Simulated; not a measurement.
**YCoGe: a series of runs**

Runs on YCoGe, each read by itself: gap and moments.

Program: an electronic-structure code. Level of theory: DFT r2SCAN, scalar-relativistic, plane waves, PAW. These are calculated values, not measurements.

## (1) Starting point

The structure is orthorhombic, space group Pnma (No. 62). The conventional cell has a = 6.896 Å, b = 4.234 Å, c = 7.205 Å, α = 90.00°, β = 90.00°, γ = 90.00°. Y (site symmetry m) has 4 Co at 2.89 to 2.99 Å and 6 Ge at 2.95 to 3.20 Å as nearest neighbours. Around Co (site symmetry m) lie 4 Ge at 2.46 to 2.60 Å. Around Ge (site symmetry m) lie 4 Co at 2.46 to 2.60 Å.

Coordinates:

```cif
data_structure
_symmetry_space_group_name_H-M 'Pnma'
_symmetry_Int_Tables_number 62
_cell_length_a 6.8956
_cell_length_b 4.2341
_cell_length_c 7.2050
_cell_angle_alpha 90.000
_cell_angle_beta 90.000
_cell_angle_gamma 90.000
_cell_volume 210.36
loop_
_atom_site_label
_atom_site_type_symbol
_atom_site_symmetry_multiplicity
_atom_site_Wyckoff_symbol
_atom_site_fract_x
_atom_site_fract_y
_atom_site_fract_z
_atom_site_occupancy
Y1 Y 4 c 0.01058 0.25000 0.69655 1
Co1 Co 4 c 0.84688 0.25000 0.06540 1
Ge1 Ge 4 c 0.20130 0.25000 0.10175 1
```

## (2) Relax at fixed volume

Contents of input.yaml:

```yaml
crystal:
  lattice:
    - [6.8955657805, 0.0, 0.0]
    - [0.0, 4.2341175722, 0.0]
    - [0.0, 0.0, 7.205002561]
  atoms:
    - { symbol: "Y", position: [0.0105845437, 0.25, 0.6965493855] }
    - { symbol: "Y", position: [0.5105845437, 0.25, 0.8034506145] }
    - { symbol: "Y", position: [0.9894154563, 0.75, 0.3034506145] }
    - { symbol: "Y", position: [0.4894154563, 0.75, 0.1965493855] }
    - { symbol: Co, position: [0.8468784309, 0.25, 0.0653985979], spin: 1.5 }
    - { symbol: Co, position: [0.3468784309, 0.25, 0.4346014021], spin: 1.5 }
    - { symbol: Co, position: [0.1531215691, 0.75, 0.9346014021], spin: 1.5 }
    - { symbol: Co, position: [0.6531215691, 0.75, 0.5653985979], spin: 1.5 }
    - { symbol: Ge, position: [0.2012979857, 0.25, 0.1017493328] }
    - { symbol: Ge, position: [0.7012979857, 0.25, 0.3982506672] }
    - { symbol: Ge, position: [0.7987020143, 0.75, 0.8982506672] }
    - { symbol: Ge, position: [0.2987020143, 0.75, 0.6017493328] }
basis:
  ecutwfc: 500
  ecutrho_ratio: 4
kpoints:
  mp_grid: { grid: [6, 8, 6] }
hamiltonian:
  xc: r2scan
scf:
  occupations: { method: gaussian, width: 0.05 }
output:
  forces: true
  stress: true
  eigenvalues: true
  populations: true
magnetization:
  spin_polarized: true
relax:
  f_tol: 0.02
  max_steps: 40
  cell: { stress_tol: 0.2, fix: [volume] }
```

Launch:

```sh
> dft run input.yaml --threads 8 --pin off --max-ram 22528MiB --backend cpu --events-out ev --progress --plain --runs-dir out
```

Output, cut to the lines that bear on the results:

```text
Warning: RAYON_NUM_THREADS=8 ignored (pool sized by the plan → 8); use --threads N
[...]
Pseudopotentials: kind: paw
Pseudopotential: Y, paw, valence charge 11, recommended cutoff 500 eV (meta_gga), Y.paw
Pseudopotential: Co, paw, valence charge 17, recommended cutoff 500 eV (meta_gga), Co.paw
Pseudopotential: Ge, paw, valence charge 14, recommended cutoff 500 eV (meta_gga), Ge.paw
Functional definition: r2SCAN
[...]
Crystal: 12 atoms, lattice volume = 210.362 Å³
Basis set: ecut = 500 eV, 5337 PW (Γ), exchange–correlation on 216×128×216 points (64 copies of the dense FFT grid, shifted against one another)
Bands: 105, of which v1, the nominal top of the filled ones, is band 84 counted from 1 (83 counted from 0)
Symmetry: 8 space group operations
Space group: Pnma (ITA 62), of the structure as read, at distance tolerance 5.9e-5 Å
Magnetic group: BNS 62.441 (UNI 539), of the structure as read, at distance tolerance 5.9e-5 Å
k-points: 80 of 288
[...]
Starting moments: Σ|m| = 6 μB on 4 of 12 sites
[...]
SCF iter   1: F=—  HF=-53183.487073 eV  |F-HF|=—  |Δ(HF+E_count)|=         —  Δρ=6.25e-2 (↑4.40e-2 ↓6.25e-2)  dr2=1.56e1  dr2_τ=9.61e-2  dr2_m=2.91e-1  M=5.098 μB ∫|m|=6.995 μB  β_m=1.00  ethr=3.10e-3  ⟨swp⟩=6.0  Hψ=55766  notcnv=0  defer=327
[...]
spin=Collinear: Kerker preconditioning applied to the charge; magnetization (m = ρ↑ − ρ↓) channel mixes plain (no charge-response kernel on spin).
[...]
WARN: an SCF from antiferromagnetic starting moments (0.00, 0.00, 0.00, 0.00, -1.50, 1.50, -1.50, 1.50, 0.00, 0.00, 0.00, 0.00 Bohr magnetons, atom by atom) was not made, by what the run has read of turns of its moments that order reads lower: the deck asks for what bars it, or types [...]
--- Relaxed structure (6 steps of the walk, 6 accepted, 1 SCFs on fresh bases) ---
  F+E_penalty+E_count = -53184.14031091 eV   max|allowed force component| = 8.113e-4 eV/Å   (the final SCF, on the basis selected at the relaxed cell)
  cell:  # Å, volume = 210.3618 Å³
    - [6.945815437828843, 0.0, 0.0]
    - [0.0, 4.221093842349538, 0.0]
    - [0.0, 0.0, 7.174947241741028]
  atoms:
    - { symbol: Y, position: [0.013220047117629856, 0.25, 0.7008258335853869] }
    - { symbol: Y, position: [0.5132200471176299, 0.25, 0.7991741664146133] }
    - { symbol: Y, position: [0.9867799528823705, 0.75, 0.29917416641461325] }
    - { symbol: Y, position: [0.48677995288237014, 0.75, 0.20082583358538678] }
    - { symbol: Co, position: [0.839904918331531, 0.25, 0.06645334260768718] }
    - { symbol: Co, position: [0.339904918331531, 0.25, 0.4335466573923128] }
    - { symbol: Co, position: [0.16009508166846903, 0.75, 0.9335466573923129] }
    - { symbol: Co, position: [0.660095081668469, 0.75, 0.5664533426076871] }
    - { symbol: Ge, position: [0.20123013113148455, 0.25, 0.09938039467252728] }
    - { symbol: Ge, position: [0.7012301311314845, 0.25, 0.4006196053274727] }
    - { symbol: Ge, position: [0.7987698688685155, 0.75, 0.9006196053274729] }
    - { symbol: Ge, position: [0.2987698688685154, 0.75, 0.5993803946725271] }
--- Löwdin populations: 12 sites ---
  site symbol       q [e]    m [muB]
     0      Y     10.6794    -0.2153
     1      Y     10.6794    -0.2153
     2      Y     10.6794    -0.2153
     3      Y     10.6794    -0.2153
     4     Co     16.4549     1.1424
     5     Co     16.4549     1.1424
     6     Co     16.4549     1.1424
     7     Co     16.4549     1.1424
     8     Ge     14.6465     0.0474
     9     Ge     14.6465     0.0474
    10     Ge     14.6465     0.0474
    11     Ge     14.6465     0.0474
  spilling = 0.005220 (of n_electrons = 168.000000)
```

Caution: the run may have ended on a state that is not the lowest.

Run time: 9.4 min. Hardware: 8 threads of Intel Xeon Platinum 8259CL at 2.50GHz (Skylake/Cascade Lake), shared host; peak memory 4.2 GiB.

## (3) Volume 17.682 Å³/atom

Contents of input.yaml:

```yaml
crystal:
  lattice:
    - [6.9657789746, 0.0, 0.0]
    - [0.0, 4.2332260337, 0.0]
    - [0.0, 0.0, 7.195569345]
  atoms:
    - { symbol: "Y", position: [0.0132200471, 0.25, 0.7008258336] }
    - { symbol: "Y", position: [0.5132200471, 0.25, 0.7991741664] }
    - { symbol: "Y", position: [0.9867799529, 0.75, 0.2991741664] }
    - { symbol: "Y", position: [0.4867799529, 0.75, 0.2008258336] }
    - { symbol: Co, position: [0.8399049183, 0.25, 0.0664533426], spin: 1.26 }
    - { symbol: Co, position: [0.3399049183, 0.25, 0.4335466574], spin: 1.26 }
    - { symbol: Co, position: [0.1600950817, 0.75, 0.9335466574], spin: 1.26 }
    - { symbol: Co, position: [0.6600950817, 0.75, 0.5664533426], spin: 1.26 }
    - { symbol: Ge, position: [0.2012301311, 0.25, 0.0993803947] }
    - { symbol: Ge, position: [0.7012301311, 0.25, 0.4006196053] }
    - { symbol: Ge, position: [0.7987698689, 0.75, 0.9006196053] }
    - { symbol: Ge, position: [0.2987698689, 0.75, 0.5993803947] }
basis:
  ecutwfc: 500
  ecutrho_ratio: 4
kpoints:
  mp_grid: { grid: [6, 8, 6] }
hamiltonian:
  xc: r2scan
scf:
  occupations: { method: gaussian, width: 0.05 }
output:
  forces: true
  stress: true
  eigenvalues: true
  populations: true
magnetization:
  spin_polarized: true
relax:
  f_tol: 0.01
  max_steps: 40
  cell: { stress_tol: 0.1, fix: [volume] }
```

Launch:

```sh
> dft run input.yaml --threads 8 --pin off --max-ram 22528MiB --backend cpu --events-out ev --progress --plain --runs-dir out
```

Output, cut to the lines that bear on the results:

```text
Warning: RAYON_NUM_THREADS=8 ignored (pool sized by the plan → 8); use --threads N
[...]
[... 5 set-up lines as earlier in the session ...]
[...]
Crystal: 12 atoms, lattice volume = 212.181 Å³
Basis set: ecut = 500 eV, 5365 PW (Γ), exchange–correlation on 216×128×216 points (64 copies of the dense FFT grid, shifted against one another)
Bands: 104, of which v1, the nominal top of the filled ones, is band 84 counted from 1 (83 counted from 0)
[... 1 set-up line as earlier in the session ...]
Space group: Pnma (ITA 62), of the structure as read, at distance tolerance 6.0e-5 Å
Magnetic group: BNS 62.441 (UNI 539), of the structure as read, at distance tolerance 6.0e-5 Å
k-points: 80 of 288
[...]
Starting moments: Σ|m| = 5.04 μB on 4 of 12 sites
[...]
WARN: an SCF from antiferromagnetic starting moments (0.00, 0.00, 0.00, 0.00, -1.26, 1.26, -1.26, 1.26, 0.00, 0.00, 0.00, 0.00 Bohr magnetons, atom by atom) was not made, by what the run has read of turns of its moments that order reads lower: the deck asks for what bars it, or types [...]
    - { symbol: Y, position: [0.4865734232664042, 0.75, 0.20150136375715014] }
    - { symbol: Co, position: [0.8399859173525862, 0.25, 0.06644328515638784] }
    - { symbol: Co, position: [0.3399859173525861, 0.25, 0.4335567148436122] }
    - { symbol: Co, position: [0.1600140826474139, 0.75, 0.9335567148436121] }
    - { symbol: Co, position: [0.6600140826474138, 0.75, 0.5664432851563878] }
    - { symbol: Ge, position: [0.2013724117224327, 0.25, 0.09936943401876716] }
    - { symbol: Ge, position: [0.7013724117224328, 0.25, 0.4006305659812328] }
    - { symbol: Ge, position: [0.7986275882775673, 0.75, 0.9006305659812328] }
    - { symbol: Ge, position: [0.2986275882775673, 0.75, 0.5993694340187671] }
--- Löwdin populations: 12 sites ---
  site symbol       q [e]    m [muB]
     0      Y     10.6736    -0.2213
     1      Y     10.6736    -0.2213
     2      Y     10.6736    -0.2213
     3      Y     10.6736    -0.2213
     4     Co     16.4478     1.1876
     5     Co     16.4478     1.1876
     6     Co     16.4478     1.1876
     7     Co     16.4478     1.1876
     8     Ge     14.6585     0.0506
     9     Ge     14.6585     0.0506
    10     Ge     14.6585     0.0506
    11     Ge     14.6585     0.0506
  spilling = 0.005242 (of n_electrons = 168.000000)
```

Caution: the run may have ended on a state that is not the lowest.

Wall time 6.5 min (8 threads of Intel Xeon Platinum 8259CL at 2.50GHz (Skylake/Cascade Lake), shared host); peak memory 4.1 GiB.

## (4) Volume 17.793 Å³/atom

Contents of input.yaml:

```yaml
crystal:
  lattice:
    - [6.9816797886, 0.0, 0.0]
    - [0.0, 4.2394262665, 0.0]
    - [0.0, 0.0, 7.2136015455]
  atoms:
    - { symbol: "Y", position: [0.0134265767, 0.25, 0.7015013638] }
    - { symbol: "Y", position: [0.5134265767, 0.25, 0.7984986362] }
    - { symbol: "Y", position: [0.9865734233, 0.75, 0.2984986362] }
    - { symbol: "Y", position: [0.4865734233, 0.75, 0.2015013638] }
    - { symbol: Co, position: [0.8399859174, 0.25, 0.0664432852], spin: 1.31 }
    - { symbol: Co, position: [0.3399859174, 0.25, 0.4335567148], spin: 1.31 }
    - { symbol: Co, position: [0.1600140826, 0.75, 0.9335567148], spin: 1.31 }
    - { symbol: Co, position: [0.6600140826, 0.75, 0.5664432852], spin: 1.31 }
    - { symbol: Ge, position: [0.2013724117, 0.25, 0.099369434] }
    - { symbol: Ge, position: [0.7013724117, 0.25, 0.400630566] }
    - { symbol: Ge, position: [0.7986275883, 0.75, 0.900630566] }
    - { symbol: Ge, position: [0.2986275883, 0.75, 0.599369434] }
basis:
  ecutwfc: 500
  ecutrho_ratio: 4
kpoints:
  mp_grid: { grid: [6, 8, 6] }
hamiltonian:
  xc: r2scan
scf:
  occupations: { method: gaussian, width: 0.05 }
output:
  forces: true
  stress: true
  eigenvalues: true
  populations: true
magnetization:
  spin_polarized: true
relax:
  f_tol: 0.01
  max_steps: 40
  cell: { stress_tol: 0.1, fix: [volume] }
```

Launch:

```sh
> dft run input.yaml --threads 8 --pin off --max-ram 22528MiB --backend cpu --events-out ev --progress --plain --runs-dir out
```

Output, cut to the lines that bear on the results:

```text
Warning: RAYON_NUM_THREADS=8 ignored (pool sized by the plan → 8); use --threads N
[...]
[... 5 set-up lines as earlier in the session ...]
[...]
Crystal: 12 atoms, lattice volume = 213.510 Å³
Basis set: ecut = 500 eV, 5421 PW (Γ), exchange–correlation on 216×128×216 points (64 copies of the dense FFT grid, shifted against one another)
Bands: 104, of which v1, the nominal top of the filled ones, is band 84 counted from 1 (83 counted from 0)
[... 2 set-up lines as earlier in the session ...]
Magnetic group: BNS 62.441 (UNI 539), of the structure as read, at distance tolerance 6.0e-5 Å
k-points: 80 of 288
[...]
Starting moments: Σ|m| = 5.24 μB on 4 of 12 sites
[...]
WARN: an SCF from antiferromagnetic starting moments (0.00, 0.00, 0.00, 0.00, -1.31, 1.31, -1.31, 1.31, 0.00, 0.00, 0.00, 0.00 Bohr magnetons, atom by atom) was not made, by what the run has read of turns of its moments that order reads lower: the deck asks for what bars it, or types [...]
    - { symbol: Co, position: [0.8401982370054216, 0.25, 0.06656636538027538] }
    - { symbol: Co, position: [0.3401982370054216, 0.25, 0.4334336346197247] }
    - { symbol: Co, position: [0.15980176299457835, 0.7499999999999999, 0.9334336346197246] }
    - { symbol: Co, position: [0.6598017629945783, 0.7499999999999999, 0.5665663653802755] }
    - { symbol: Ge, position: [0.20179014823662386, 0.25, 0.09917741419068078] }
    - { symbol: Ge, position: [0.7017901482366238, 0.25, 0.4008225858093193] }
    - { symbol: Ge, position: [0.7982098517633763, 0.7499999999999999, 0.9008225858093192] }
    - { symbol: Ge, position: [0.29820985176337617, 0.7499999999999999, 0.5991774141906808] }
--- Löwdin populations: 12 sites ---
  site symbol       q [e]    m [muB]
     0      Y     10.6708    -0.2234
     1      Y     10.6708    -0.2234
     2      Y     10.6708    -0.2234
     3      Y     10.6708    -0.2234
     4     Co     16.4378     1.2427
     5     Co     16.4378     1.2427
     6     Co     16.4378     1.2427
     7     Co     16.4378     1.2427
     8     Ge     14.6707     0.0566
     9     Ge     14.6707     0.0566
    10     Ge     14.6707     0.0566
    11     Ge     14.6707     0.0566
  spilling = 0.005255 (of n_electrons = 168.000000)
```

Caution: the run may have ended on a state that is not the lowest.

Run time: 6.9 min. Hardware: 8 threads of Intel Xeon Platinum 8259CL at 2.50GHz (Skylake/Cascade Lake), shared host; peak memory 4.1 GiB.

## (5) Volume 17.833 Å³/atom

Contents of input.yaml:

```yaml
crystal:
  lattice:
    - [6.9888257832, 0.0, 0.0]
    - [0.0, 4.2402599153, 0.0]
    - [0.0, 0.0, 7.2213707551]
  atoms:
    - { symbol: "Y", position: [0.0135167824, 0.25, 0.7022064897] }
    - { symbol: "Y", position: [0.5135167824, 0.25, 0.7977935103] }
    - { symbol: "Y", position: [0.9864832176, 0.75, 0.2977935103] }
    - { symbol: "Y", position: [0.4864832176, 0.75, 0.2022064897] }
    - { symbol: Co, position: [0.840198237, 0.25, 0.0665663654], spin: 1.37 }
    - { symbol: Co, position: [0.340198237, 0.25, 0.4334336346], spin: 1.37 }
    - { symbol: Co, position: [0.159801763, 0.75, 0.9334336346], spin: 1.37 }
    - { symbol: Co, position: [0.659801763, 0.75, 0.5665663654], spin: 1.37 }
    - { symbol: Ge, position: [0.2017901482, 0.25, 0.0991774142] }
    - { symbol: Ge, position: [0.7017901482, 0.25, 0.4008225858] }
    - { symbol: Ge, position: [0.7982098518, 0.75, 0.9008225858] }
    - { symbol: Ge, position: [0.2982098518, 0.75, 0.5991774142] }
basis:
  ecutwfc: 500
  ecutrho_ratio: 4
kpoints:
  mp_grid: { grid: [6, 8, 6] }
hamiltonian:
  xc: r2scan
scf:
  occupations: { method: gaussian, width: 0.05 }
output:
  forces: true
  stress: true
  eigenvalues: true
  populations: true
magnetization:
  spin_polarized: true
relax:
  f_tol: 0.01
  max_steps: 40
  cell: { stress_tol: 0.1, fix: [volume] }
```

Launch:

```sh
> dft run input.yaml --threads 8 --pin off --max-ram 22528MiB --backend cpu --events-out ev --progress --plain --runs-dir out
```

Output, cut to the lines that bear on the results:

```text
Warning: RAYON_NUM_THREADS=8 ignored (pool sized by the plan → 8); use --threads N
[...]
[... 5 set-up lines as earlier in the session ...]
[...]
Crystal: 12 atoms, lattice volume = 214.001 Å³
Basis set: ecut = 500 eV, 5437 PW (Γ), exchange–correlation on 216×128×216 points (64 copies of the dense FFT grid, shifted against one another)
Bands: 105, of which v1, the nominal top of the filled ones, is band 84 counted from 1 (83 counted from 0)
[... 2 set-up lines as earlier in the session ...]
Magnetic group: BNS 62.441 (UNI 539), of the structure as read, at distance tolerance 6.0e-5 Å
k-points: 80 of 288
[...]
Starting moments: Σ|m| = 5.48 μB on 4 of 12 sites
[...]
WARN: an SCF from antiferromagnetic starting moments (0.00, 0.00, 0.00, 0.00, -1.37, 1.37, -1.37, 1.37, 0.00, 0.00, 0.00, 0.00 Bohr magnetons, atom by atom) was not made, by what the run has read of turns of its moments that order reads lower: the deck asks for what bars it, or types [...]
    - { symbol: Y, position: [0.48660095117068325, 0.75, 0.2025616375840214] }
    - { symbol: Co, position: [0.8403734146692682, 0.25, 0.06672475216480624] }
    - { symbol: Co, position: [0.3403734146692683, 0.25, 0.4332752478351937] }
    - { symbol: Co, position: [0.15962658533073176, 0.75, 0.9332752478351937] }
    - { symbol: Co, position: [0.659626585330732, 0.75, 0.5667247521648062] }
    - { symbol: Ge, position: [0.20223322712904143, 0.25, 0.09894904848668258] }
    - { symbol: Ge, position: [0.7022332271290413, 0.25, 0.40105095151331743] }
    - { symbol: Ge, position: [0.7977667728709589, 0.75, 0.9010509515133173] }
    - { symbol: Ge, position: [0.2977667728709586, 0.75, 0.5989490484866826] }
--- Löwdin populations: 12 sites ---
  site symbol       q [e]    m [muB]
     0      Y     10.6706    -0.2236
     1      Y     10.6706    -0.2236
     2      Y     10.6706    -0.2236
     3      Y     10.6706    -0.2236
     4     Co     16.4320     1.2717
     5     Co     16.4320     1.2717
     6     Co     16.4320     1.2717
     7     Co     16.4320     1.2717
     8     Ge     14.6766     0.0599
     9     Ge     14.6766     0.0599
    10     Ge     14.6766     0.0599
    11     Ge     14.6766     0.0599
  spilling = 0.005257 (of n_electrons = 168.000000)
```

Caution: the run may have ended on a state that is not the lowest.

It took 6.6 min on 8 threads of Intel Xeon Platinum 8259CL at 2.50GHz (Skylake/Cascade Lake), shared host; peak memory 4.2 GiB.

## (6) The runs at a glance

| step | level | volume (Å³/atom) | pressure (GPa) | gap on the mesh (eV) | largest spin moment (μB) | time |
| --- | --- | --- | --- | --- | --- | --- |
| 2 | r2SCAN, scalar-relativistic | 17.530 | 1.3 | metal | 1.15 | 9.4 min |
| 3 | r2SCAN, scalar-relativistic | 17.682 | 0.5 | metal | 1.19 | 6.5 min |
| 4 | r2SCAN, scalar-relativistic | 17.793 | 0.1 | metal | 1.24 | 6.9 min |
| 5 | r2SCAN, scalar-relativistic | 17.833 | 0.1 | metal | 1.27 | 6.6 min |

A relaxation can end in another state than it starts from.

Each row holds for the state that its run reached, which need not be the ground state, so the rows aren't joined into a trend here.
